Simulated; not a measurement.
# TePb: under pressure, part 3 of 4

The task, for TePb: find the equilibrium cell, relax to small forces and stress and put it under pressure.

DFT PBE, scalar-relativistic, plane waves, PAW.

### 7 Relaxing at 25 GPa

At a set pressure the run lowers the enthalpy E + PV, so the energy alone may rise along the way.

Contents of input.yaml:

```yaml
crystal:
  lattice:
    - [0.0, 3.2847549339, 3.2847549339]
    - [3.2847549339, 0.0, 3.2847549339]
    - [3.2847549339, 3.2847549339, 0.0]
  atoms:
    - { symbol: Te, position: [0.5, 0.5, 0.5] }
    - { symbol: Pb, position: [0.0, 0.0, 0.0] }
basis:
  ecutwfc: 420
kpoints:
  mp_grid: { grid: [8, 8, 8] }
hamiltonian:
  xc: pbe
scf:
  occupations: { method: fixed }
output:
  forces: true
  stress: true
  eigenvalues: true
relax:
  adjacent_minimum: "off"
  f_tol: 0.001
  max_steps: 60
  cell: { stress_tol: 0.02, p_target: 25.0 }
```

Command:

```sh
$ dft run input.yaml --threads 1 --pin off --max-ram 1228MiB --backend cpu --events-out ev --progress --plain --runs-dir out
```

Log:

```text
Warning: RAYON_NUM_THREADS=1 ignored (pool sized by the plan → 1); use --threads N
Engine: dft, aarch64-unknown-linux-gnu
Pseudopotentials: kind: paw
Pseudopotential: Te, paw, valence charge 16, recommended cutoff 420 eV (normal), Te.paw
Pseudopotential: Pb, paw, valence charge 14, recommended cutoff 420 eV (normal), Pb.paw
Functional definition: PBE
  parameter kappa = 0.804
  parameter beta = 0.06672455060314922
  exchange = pbe_x(kappa = kappa, mu = beta*pi^2/3)
  correlation = pbe_c(beta = beta)
Crystal: 2 atoms, lattice volume = 70.882 Å³
Basis set: ecut = 420 eV, 1411 PW (Γ), exchange–correlation on 64×64×64 points (8 copies of the dense FFT grid, shifted against one another)
Bands: 19, of which v1, the nominal top of the filled ones, is band 15 counted from 1 (14 counted from 0)
Symmetry: 48 space group operations
Space group: Fm-3m (ITA 225), of the structure as read, at distance tolerance 4.1e-5 Å
k-points: 29 of 512
Non-local potential: Te, projectors of the file, l = 0: 2, l = 1: 2, l = 2: 2, l = 3: 2
Non-local potential: Pb, projectors of the file, l = 0: 2, l = 1: 2, l = 2: 2, l = 3: 2
PAW form: soft (Blöchl's): semilocal exchange-correlation on the pseudo side does not see the compensation charge
PAW one-centre angular grid: Te, 590 points (default); XC on 64 Gauss nodes
PAW one-centre angular grid: Pb, 590 points (default); XC on 64 Gauss nodes
Initial density: superposition of atomic densities (neutral atoms: chi_scale 0, normalization atom), corrected by the library's trained network
Initial wavefunctions: pseudopotential atomic-orbital guess
Functional: x = pbe(κ = 0.804, μ = 0.2195149727645171), c = pbe(β = 0.06672455060314922)
SCF iter   1: F=—  HF=-18887.187902 eV  |F-HF|=—  |Δ(HF+E_count)|=         —  Δρ=4.91e-4  dr2=1.99e-4  ethr=1.77e-3  ⟨swp⟩=5.0  Hψ=2310  notcnv=0  defer=45
preconditioner: auto → none  [insulator: Δε(μ)=0.825 eV  Ē_g=14.587 eV  n_scr=14 (ndim 8)  ℏωp=19.7 eV  f_vac=0.019  ε∞_Penn≈2.8]
SCF iter   2: F=—  HF=-18887.186064 eV  |F-HF|=—  |Δ(HF+E_count)|=   1.84e-3  Δρ=3.62e-4  dr2=7.74e-5  ethr=6.63e-7  ⟨swp⟩=3.0  Hψ=1484  notcnv=0  defer=52
SCF iter   3: F=—  HF=-18887.186068 eV  |F-HF|=—  |Δ(HF+E_count)|=   4.58e-6  Δρ=1.71e-4  dr2=1.25e-5  ethr=2.58e-7  ⟨swp⟩=2.0  Hψ=785  notcnv=0  defer=43
SCF iter   4: F=—  HF=-18887.186096 eV  |F-HF|=—  |Δ(HF+E_count)|=   2.78e-5  Δρ=6.09e-5  dr2=2.76e-6  ethr=4.18e-8  ⟨swp⟩=2.0  Hψ=995  notcnv=0  defer=57
SCF iter   5: F=—  HF=-18887.186095 eV  |F-HF|=—  |Δ(HF+E_count)|=   1.60e-6  Δρ=2.49e-5  dr2=4.75e-7  ethr=9.21e-9  ⟨swp⟩=2.0  Hψ=986  notcnv=0  defer=54
SCF iter   6: F=-18887.186095 eV  HF=-18887.186095 eV  |F-HF|=5.61e-8  |Δ(HF+E_count)|=  1.89e-10  Δρ=7.85e-6  dr2=4.30e-8  ethr=3.33e-10  ⟨swp⟩=7.7  Hψ=3555  notcnv=0
SCF 1 converged in 6 iterations: F = -18887.186095 eV  dr2 = 4.30e-8
relax step   1: F+E_penalty+E_count = -18887.18609458 eV  Δ(F+E_penalty+E_count) = +0.000e0 eV  max|allowed force component| = 1.220e-28 eV/Å  Δτ_max = 0.0000 Å  P = -0.000 GPa  Ω = 70.882 Å³  (6 SCF iters, dr2 threshold 1.00e-7 eV, accepted)
Crystal: 2 atoms, lattice volume = 61.013 Å³
Basis set: ecut = 420 eV, 1243 PW (Γ), exchange–correlation on 64×64×64 points (8 copies of the dense FFT grid, shifted against one another)
Initial density: handed on by an earlier stage of this run
Initial wavefunctions: those handed on with the density
iter 1 solved again at ethr=1.45e-5 eV; its pass at ethr=3.10e-3 eV (dr2=4.36e-3 eV) is discarded
SCF iter   1: F=—  HF=-18886.969064 eV  |F-HF|=—  |Δ(HF+E_count)|=         —  Δρ=2.37e-3  dr2=4.30e-3  ethr=1.45e-5  ⟨swp⟩=2.1  Hψ=3545  notcnv=0  defer=49
preconditioner: auto → none  [insulator: Δε(μ)=0.477 eV  Ē_g=15.068 eV  n_scr=14 (ndim 8)  ℏωp=21.3 eV  f_vac=0.000  ε∞_Penn≈3.0]
SCF iter   2: F=—  HF=-18886.969174 eV  |F-HF|=—  |Δ(HF+E_count)|=   1.10e-4  Δρ=1.13e-3  dr2=9.24e-4  ethr=1.43e-5  ⟨swp⟩=2.0  Hψ=631  notcnv=0  defer=50
SCF iter   3: F=—  HF=-18886.969466 eV  |F-HF|=—  |Δ(HF+E_count)|=   2.93e-4  Δρ=3.52e-4  dr2=1.30e-4  ethr=3.08e-6  ⟨swp⟩=2.3  Hψ=830  notcnv=0  defer=48
SCF iter   4: F=—  HF=-18886.969434 eV  |F-HF|=—  |Δ(HF+E_count)|=   3.26e-5  Δρ=8.62e-5  dr2=2.99e-6  ethr=4.35e-7  ⟨swp⟩=2.7  Hψ=992  notcnv=0  defer=47
SCF iter   5: F=-18886.969435 eV  HF=-18886.969435 eV  |F-HF|=5.11e-9  |Δ(HF+E_count)|=   1.17e-6  Δρ=1.58e-5  dr2=1.24e-7  ethr=6.67e-10  ⟨swp⟩=7.7  Hψ=3365  notcnv=0
SCF 2 converged in 5 iterations: F = -18886.969435 eV  dr2 = 1.24e-7
relax step   2: F+E_penalty+E_count = -18886.96943498 eV  Δ(F+E_penalty+E_count) = +2.167e-1 eV  max|allowed force component| = 1.081e-29 eV/Å  Δτ_max = 0.0000 Å  P = +8.132 GPa  Ω = 61.013 Å³  energy of the carried Pulay correction = +1.480e-3 eV  (5 SCF iters, dr2 threshold 2.00e-7 eV, accepted)
Crystal: 2 atoms, lattice volume = 52.105 Å³
Basis set: ecut = 420 eV, 965 PW (Γ), exchange–correlation on 64×64×64 points (8 copies of the dense FFT grid, shifted against one another)
iter 1 solved again at ethr=1.56e-5 eV; its pass at ethr=3.10e-3 eV (dr2=4.67e-3 eV) is discarded
SCF iter   1: F=—  HF=-18886.136581 eV  |F-HF|=—  |Δ(HF+E_count)|=         —  Δρ=3.23e-3  dr2=4.70e-3  ethr=1.56e-5  ⟨swp⟩=2.0  Hψ=3526  notcnv=0  defer=54
preconditioner: auto → none  [insulator: Δε(μ)=0.043 eV  Ē_g=15.673 eV  n_scr=14 (ndim 8)  ℏωp=23.0 eV  f_vac=0.000  ε∞_Penn≈3.2]
SCF iter   2: F=—  HF=-18886.137213 eV  |F-HF|=—  |Δ(HF+E_count)|=   6.32e-4  Δρ=1.62e-3  dr2=1.13e-3  ethr=1.56e-5  ⟨swp⟩=2.0  Hψ=617  notcnv=0  defer=50
SCF iter   3: F=—  HF=-18886.137641 eV  |F-HF|=—  |Δ(HF+E_count)|=   4.28e-4  Δρ=1.39e-4  dr2=7.35e-6  ethr=3.75e-6  ⟨swp⟩=2.0  Hψ=742  notcnv=0  defer=50
SCF iter   4: F=—  HF=-18886.137645 eV  |F-HF|=—  |Δ(HF+E_count)|=   3.99e-6  Δρ=5.54e-5  dr2=1.31e-6  ethr=2.45e-8  ⟨swp⟩=2.0  Hψ=986  notcnv=0  defer=19
SCF iter   5: F=-18886.137645 eV  HF=-18886.137645 eV  |F-HF|=3.83e-8  |Δ(HF+E_count)|=   2.57e-7  Δρ=1.67e-5  dr2=9.19e-8  ethr=6.67e-10  ⟨swp⟩=7.2  Hψ=3522  notcnv=0
SCF 3 converged in 5 iterations: F = -18886.137645 eV  dr2 = 9.19e-8
relax step   3: F+E_penalty+E_count = -18886.13764515 eV  Δ(F+E_penalty+E_count) = +8.318e-1 eV  max|allowed force component| = 9.926e-30 eV/Å  Δτ_max = 0.0000 Å  P = +23.626 GPa  Ω = 52.105 Å³  energy of the carried Pulay correction = +3.206e-3 eV  (5 SCF iters, dr2 threshold 2.00e-7 eV, accepted)
Crystal: 2 atoms, lattice volume = 51.440 Å³
iter 1 solved again at ethr=1.67e-7 eV; its pass at ethr=3.10e-3 eV (dr2=5.01e-5 eV) is discarded
SCF iter   1: F=—  HF=-18886.036195 eV  |F-HF|=—  |Δ(HF+E_count)|=         —  Δρ=2.97e-4  dr2=3.57e-5  ethr=1.67e-7  ⟨swp⟩=3.0  Hψ=3111  notcnv=0  defer=50
preconditioner: auto → none  [insulator: Δε(μ)=0.096 eV  Ē_g=15.732 eV  n_scr=14 (ndim 8)  ℏωp=23.2 eV  f_vac=0.000  ε∞_Penn≈3.2]
SCF iter   2: F=—  HF=-18886.036205 eV  |F-HF|=—  |Δ(HF+E_count)|=   9.83e-6  Δρ=1.55e-4  dr2=9.31e-6  ethr=1.19e-7  ⟨swp⟩=1.0  Hψ=551  notcnv=0  defer=50
SCF iter   3: F=-18886.036210 eV  HF=-18886.036210 eV  |F-HF|=3.38e-8  |Δ(HF+E_count)|=   4.94e-6  Δρ=1.17e-5  dr2=6.94e-8  ethr=6.67e-10  ⟨swp⟩=8.6  Hψ=3782  notcnv=0
SCF 4 converged in 3 iterations: F = -18886.036210 eV  dr2 = 6.94e-8
relax step   4: F+E_penalty+E_count = -18886.03621013 eV  Δ(F+E_penalty+E_count) = +1.014e-1 eV  max|allowed force component| = 7.363e-30 eV/Å  Δτ_max = 0.0000 Å  P = +25.339 GPa  Ω = 51.440 Å³  energy of the carried Pulay correction = +3.355e-3 eV  (3 SCF iters, dr2 threshold 2.00e-7 eV, accepted)
Crystal: 2 atoms, lattice volume = 51.570 Å³
iter 1 solved again at ethr=1.39e-8 eV; its pass at ethr=3.10e-3 eV (dr2=4.16e-6 eV) is discarded
SCF iter   1: F=—  HF=-18886.056626 eV  |F-HF|=—  |Δ(HF+E_count)|=         —  Δρ=5.59e-5  dr2=1.40e-6  ethr=1.39e-8  ⟨swp⟩=3.0  Hψ=3026  notcnv=0  defer=48
preconditioner: auto → none  [insulator: Δε(μ)=0.087 eV  Ē_g=15.722 eV  n_scr=14 (ndim 8)  ℏωp=23.1 eV  f_vac=0.000  ε∞_Penn≈3.2]
SCF iter   2: F=—  HF=-18886.056626 eV  |F-HF|=—  |Δ(HF+E_count)|=   1.13e-7  Δρ=2.80e-5  dr2=3.38e-7  ethr=4.68e-9  ⟨swp⟩=1.0  Hψ=551  notcnv=0  defer=48
SCF iter   3: F=-18886.056626 eV  HF=-18886.056626 eV  |F-HF|=2.31e-9  |Δ(HF+E_count)|=   1.09e-7  Δρ=3.10e-6  dr2=4.31e-9  ethr=6.67e-10  ⟨swp⟩=8.1  Hψ=3050  notcnv=0
SCF 5 converged in 3 iterations: F = -18886.056626 eV  dr2 = 4.31e-9
relax step   5: F+E_penalty+E_count = -18886.05662623 eV  Δ(F+E_penalty+E_count) = -2.042e-2 eV  max|allowed force component| = 8.875e-30 eV/Å  Δτ_max = 0.0000 Å  P = +24.995 GPa  Ω = 51.570 Å³  energy of the carried Pulay correction = +3.325e-3 eV  (3 SCF iters, dr2 threshold 2.00e-7 eV, accepted)
Basis set: ecut = 420 eV, 965 PW (Γ), exchange–correlation on 60×60×60 points (8 copies of the dense FFT grid, shifted against one another)
Initial wavefunctions: pseudopotential atomic-orbital guess (no wavefunctions were taken with the density)
iter 1 solved again at ethr=3.33e-7 eV; its pass at ethr=3.10e-3 eV (dr2=1.00e-4 eV) is discarded
SCF iter   1: F=—  HF=-18886.054867 eV  |F-HF|=—  |Δ(HF+E_count)|=         —  Δρ=2.43e-4  dr2=4.84e-6  ethr=3.33e-7  ⟨swp⟩=3.0  Hψ=3819  notcnv=0  defer=51
SCF iter   2: F=—  HF=-18886.054872 eV  |F-HF|=—  |Δ(HF+E_count)|=   4.53e-6  Δρ=1.15e-4  dr2=9.48e-7  ethr=1.61e-8  ⟨swp⟩=2.0  Hψ=959  notcnv=0  defer=45
SCF iter   3: F=—  HF=-18886.054877 eV  |F-HF|=—  |Δ(HF+E_count)|=   4.89e-6  Δρ=2.08e-5  dr2=3.28e-8  ethr=3.16e-9  ⟨swp⟩=3.0  Hψ=986  notcnv=0  defer=41
SCF iter   4: F=—  HF=-18886.054877 eV  |F-HF|=—  |Δ(HF+E_count)|=   7.85e-8  Δρ=2.78e-6  dr2=1.24e-9  ethr=1.09e-10  ⟨swp⟩=2.0  Hψ=841  notcnv=0  defer=41
SCF iter   5: F=—  HF=-18886.054877 eV  |F-HF|=—  |Δ(HF+E_count)|=   1.45e-9  Δρ=5.23e-7  dr2=2.69e-10  ethr=4.12e-12  ⟨swp⟩=2.2  Hψ=846  notcnv=0  defer=41
SCF iter   6: F=—  HF=-18886.054877 eV  |F-HF|=—  |Δ(HF+E_count)|=  9.82e-11  Δρ=1.31e-7  dr2=4.98e-12  ethr=1.00e-12  ⟨swp⟩=2.0  Hψ=985  notcnv=0  defer=41
SCF iter   7: F=-18886.054877 eV  HF=-18886.054877 eV  |F-HF|=7.28e-12  |Δ(HF+E_count)|=  7.28e-12  Δρ=2.43e-8  dr2=1.34e-13  ethr=1.00e-12  ⟨swp⟩=9.0  Hψ=3343  notcnv=0
SCF 6 converged in 7 iterations: F = -18886.054877 eV  dr2 = 1.34e-13
relax step   6: F+E_penalty+E_count = -18886.05487678 eV  Δ(F+E_penalty+E_count) = +1.749e-3 eV  max|allowed force component| = 1.052e-29 eV/Å  Δτ_max = 0.0000 Å  P = +24.968 GPa  Ω = 51.570 Å³  stress off target by 3.15e-2 GPa  SCF on the basis re-selected at this cell (its energy is not comparable with the rows above)  (7 SCF iters)
basis re-selected at this cell: Δ(F+E_penalty+E_count) = +1.749e-3 eV, ΔP = -0.027 GPa vs the last step (what re-selecting the basis moved, of the pressure what is left beyond the Pulay correction that the steps carried, after the strain that the cell walked since its last selection, with what the two solves' SCF thresholds leave and, on support functions, any second-order correction that the steps lacked; it is no measure of the basis error at this ecutwfc). The dense FFT grid was sized anew with the basis: this SCF ran on 30×30×30 points, the steps before it on 32×32×32, so part of this shift can come from that change (see relax.cell in the input reference). This SCF's stress stands 3.15e-2 GPa from its target on what of the cell is left free (relax.cell.stress_tol is 2.00e-2 GPa) and its largest allowed force component is 1.05e-29 eV/Å (relax.f_tol is 1.00e-3 eV/Å): not within both, so this SCF does not close the relaxation
Crystal: 2 atoms, lattice volume = 51.558 Å³
iter 1 solved again at ethr=1.03e-10 eV; its pass at ethr=3.10e-3 eV (dr2=3.08e-8 eV) is discarded
SCF iter   1: F=—  HF=-18886.053010 eV  |F-HF|=—  |Δ(HF+E_count)|=         —  Δρ=5.30e-6  dr2=1.16e-8  ethr=1.03e-10  ⟨swp⟩=3.0  Hψ=2955  notcnv=0
preconditioner: auto → none  [insulator: Δε(μ)=0.088 eV  Ē_g=15.723 eV  n_scr=14 (ndim 8)  ℏωp=23.1 eV  f_vac=0.000  ε∞_Penn≈3.2]
SCF iter   2: F=—  HF=-18886.053011 eV  |F-HF|=—  |Δ(HF+E_count)|=   7.38e-7  Δρ=2.75e-6  dr2=3.01e-9  ethr=3.87e-11  ⟨swp⟩=1.0  Hψ=552  notcnv=0
SCF iter   3: F=-18886.053011 eV  HF=-18886.053011 eV  |F-HF|=9.46e-11  |Δ(HF+E_count)|=   1.57e-9  Δρ=3.19e-7  dr2=9.22e-11  ethr=8.29e-12  ⟨swp⟩=6.7  Hψ=2714  notcnv=0
SCF 7 converged in 3 iterations: F = -18886.053011 eV  dr2 = 9.22e-11
relax step   7: F+E_penalty+E_count = -18886.05301054 eV  Δ(F+E_penalty+E_count) = +1.866e-3 eV  max|allowed force component| = 7.034e-30 eV/Å  Δτ_max = 0.0000 Å  P = +25.000 GPa  Ω = 51.558 Å³  energy of the carried Pulay correction = +2.427e-6 eV  (3 SCF iters, dr2 threshold 2.49e-9 eV, accepted)
iter 1 solved again at ethr=2.54e-7 eV; its pass at ethr=3.10e-3 eV (dr2=7.63e-5 eV) is discarded
SCF iter   1: F=—  HF=-18886.053009 eV  |F-HF|=—  |Δ(HF+E_count)|=         —  Δρ=1.08e-6  dr2=2.80e-10  ethr=2.54e-7  ⟨swp⟩=3.0  Hψ=3859  notcnv=0  defer=51
eigensolver tolerance schedule: the retry pair's looser diagonalisation over-reported the residual by 272268.02 of it (diagonalisation noise at an unbounded share of the residual, at the tolerance the schedule requests for it); recorded, not acted on — ethr = c·dr2/N_el stays at c = 1.0e-1
SCF iter   2: F=—  HF=-18886.053011 eV  |F-HF|=—  |Δ(HF+E_count)|=   1.26e-6  Δρ=7.37e-7  dr2=1.79e-10  ethr=1.00e-12  ⟨swp⟩=4.4  Hψ=1696  notcnv=0  defer=46
SCF iter   3: F=—  HF=-18886.053011 eV  |F-HF|=—  |Δ(HF+E_count)|=  7.28e-11  Δρ=4.44e-7  dr2=5.20e-11  ethr=1.00e-12  ⟨swp⟩=1.3  Hψ=671  notcnv=0  defer=46
SCF iter   4: F=—  HF=-18886.053011 eV  |F-HF|=—  |Δ(HF+E_count)|=  2.18e-11  Δρ=1.74e-7  dr2=6.70e-12  ethr=1.00e-12  ⟨swp⟩=1.0  Hψ=551  notcnv=0  defer=46
SCF iter   5: F=-18886.053011 eV  HF=-18886.053011 eV  |F-HF|=0.00e0  |Δ(HF+E_count)|=    0.00e0  Δρ=5.98e-8  dr2=9.11e-13  ethr=1.00e-12  ⟨swp⟩=9.8  Hψ=3484  notcnv=0
SCF 8 converged in 5 iterations: F = -18886.053011 eV  dr2 = 9.11e-13
relax step   8: F+E_penalty+E_count = -18886.05301054 eV  Δ(F+E_penalty+E_count) = -5.821e-11 eV  max|allowed force component| = 1.091e-29 eV/Å  Δτ_max = 0.0000 Å  P = +25.000 GPa  Ω = 51.558 Å³  stress off target by 1.40e-4 GPa  SCF on the basis re-selected at this cell (its energy is not comparable with the rows above)  (5 SCF iters)
basis re-selected at this cell: Δ(F+E_penalty+E_count) = -5.821e-11 eV, ΔP = -0.000 GPa vs the last step (what re-selecting the basis moved, of the pressure what is left beyond the Pulay correction that the steps carried, after the strain that the cell walked since its last selection, with what the two solves' SCF thresholds leave and, on support functions, any second-order correction that the steps lacked; it is no measure of the basis error at this ecutwfc). This SCF's stress stands 1.40e-4 GPa from its target on what of the cell is left free (relax.cell.stress_tol is 2.00e-2 GPa) and its largest allowed force component is 1.09e-29 eV/Å (relax.f_tol is 1.00e-3 eV/Å): within both
SCF converged after 5 iterations
Free energy (F): -18886.053011 eV
Harris-Foulkes:  -18886.053011 eV  (|F-HF|=0.00e0)
Internal energy: -18886.053011 eV  (E = F + TS)
E sigma→0 (E₀):  -18886.053011 eV
Fermi energy:    13.740988 eV
--- Per-component energies (eV) ---
  E_band       = -201.401195
  E_kinetic    = 478.268524
  E_local      = -1970.925277  (includes V_loc(G=0)·N_el)
  E_nonlocal   = 40.552653
  E_hartree    = 1103.606131
  E_xc         = -349.560122
  E_vxc        = -242.583906  (∫ρ·V_xc dr)
  E_paw        = -15067.643011  (= ΣΔE_a)
  E_vpaw       = -713.925240  (= ΣTr[D̂ρ^β])
  E_aug_tail   = -0.000188  (compensation charges beyond the density's cutoff)
  E_ewald      = -3120.351720
  E_smearing   = -0.000000  (= −TS)
  E_closure    = -0.000000  (closes the sum)
  Σ components = -18886.053011   (vs F -18886.053011, Δ=0.00e0)
--- Forces (eV/Å), atoms counted from 1 ---
  atom   1  Te     0.00000000     0.00000000     0.00000000
  atom   2  Pb    -0.00000000     0.00000000    -0.00000000
  max |Σ_I F_I| component: 2.02e-29 eV/Å
--- Stress (GPa, compression-positive) ---
       24.999860      -0.000000      -0.000000
       -0.000000      24.999860       0.000000
       -0.000000       0.000000      24.999860
  P = ⅓ Tr σ = 24.9999 GPa (249.999 kbar)
--- Band table (eV; the first three rows and the last of 29) ---
  k-point 0: bands = ["-23.7230", "-23.7230", "-23.7079", "-23.7079", "-23.7079", "-3.8308", "-3.8308", "-3.7968", "-3.7968", "-3.7968", "-1.0544", "8.9014", "11.1183", "11.1183", "11.1183", "17.9020", "17.9020", "17.9020", "18.7538"]
  k-point 1: bands = ["-23.7228", "-23.7228", "-23.7078", "-23.7076", "-23.7076", "-3.8384", "-3.8384", "-3.7969", "-3.7909", "-3.7909", "-0.8651", "7.7437", "11.1795", "11.1795", "11.9619", "16.8478", "17.0334", "17.0334", "18.4924"]
  k-point 2: bands = ["-23.7224", "-23.7224", "-23.7074", "-23.7070", "-23.7070", "-3.8592", "-3.8592", "-3.7982", "-3.7739", "-3.7739", "-0.3085", "5.8894", "11.3692", "11.3692", "12.8655", "15.4897", "15.6615", "15.6615", "18.9866"]
  k-point 28: bands = ["-23.7234", "-23.7214", "-23.7067", "-23.7067", "-23.7045", "-4.0093", "-3.8480", "-3.7795", "-3.7795", "-3.7220", "2.1533", "4.3364", "7.6692", "7.6692", "12.9270", "14.9715", "18.4355", "18.4355", "21.5474"]
--- Relaxed structure (6 steps of the walk, 6 accepted, 2 SCFs on fresh bases) ---
  F+E_penalty+E_count = -18886.05301054 eV   max|allowed force component| = 1.091e-29 eV/Å   (the final SCF, on the basis selected at the relaxed cell)
  cell:  # Å, volume = 51.5583 Å³
    - [-6.273676815502696e-34, 2.954084233752517, 2.954084233752517]
    - [2.954084233752517, 2.3808921975584786e-33, 2.954084233752517]
    - [2.954084233752517, 2.954084233752517, 1.9477855747623532e-33]
  atoms:
    - { symbol: Te, position: [0.5, 0.5, 0.5] }
    - { symbol: Pb, position: [-1.5635300923129084e-34, 2.1498538769306384e-34, 2.1498538769300868e-34] }
```

Run time: 34 s. Hardware: 1 thread of an Arm CPU, shared host; peak memory 0.42 GiB.

Relaxation path:

```csv
step,energy from step 1 (eV/cell),largest force component (eV/Å),pressure (GPa),volume (Å³)
1,0.0000,0.0000,0.00,70.88
2,0.2167,0.0000,8.13,61.01
3,1.0485,0.0000,23.63,52.11
4,1.1499,0.0000,25.34,51.44
5,1.1295,0.0000,25.00,51.57
6,1.1312,0.0000,24.97,51.57
7,1.1331,0.0000,25.00,51.56
8,1.1331,0.0000,25.00,51.56
```

Step 1 is the start. Steps 6, 8 each repeat the geometry before them on a plane-wave basis chosen anew, so the energy can jump there without any move.

Lengths and angles in the start's conventional setting:

«Before» is this run's own start.

|  | before | after | change |
| --- | --- | --- | --- |
| a (Å) | 6.570 | 5.908 | -10.1 % |
| b (Å) | 6.570 | 5.908 | -10.1 % |
| c (Å) | 6.570 | 5.908 | -10.1 % |
| volume (Å³/atom) | 35.44 | 25.78 | -27.3 % |
| shortest distance (Å) | 3.285 | 2.954 | -10.1 % |
| space group (0.01 Å) | Fm-3m | Fm-3m | same |

Forces and stress were held to the start's 48 operations: a distortion of lower symmetry was not tested.

[end of part 3 of 4]
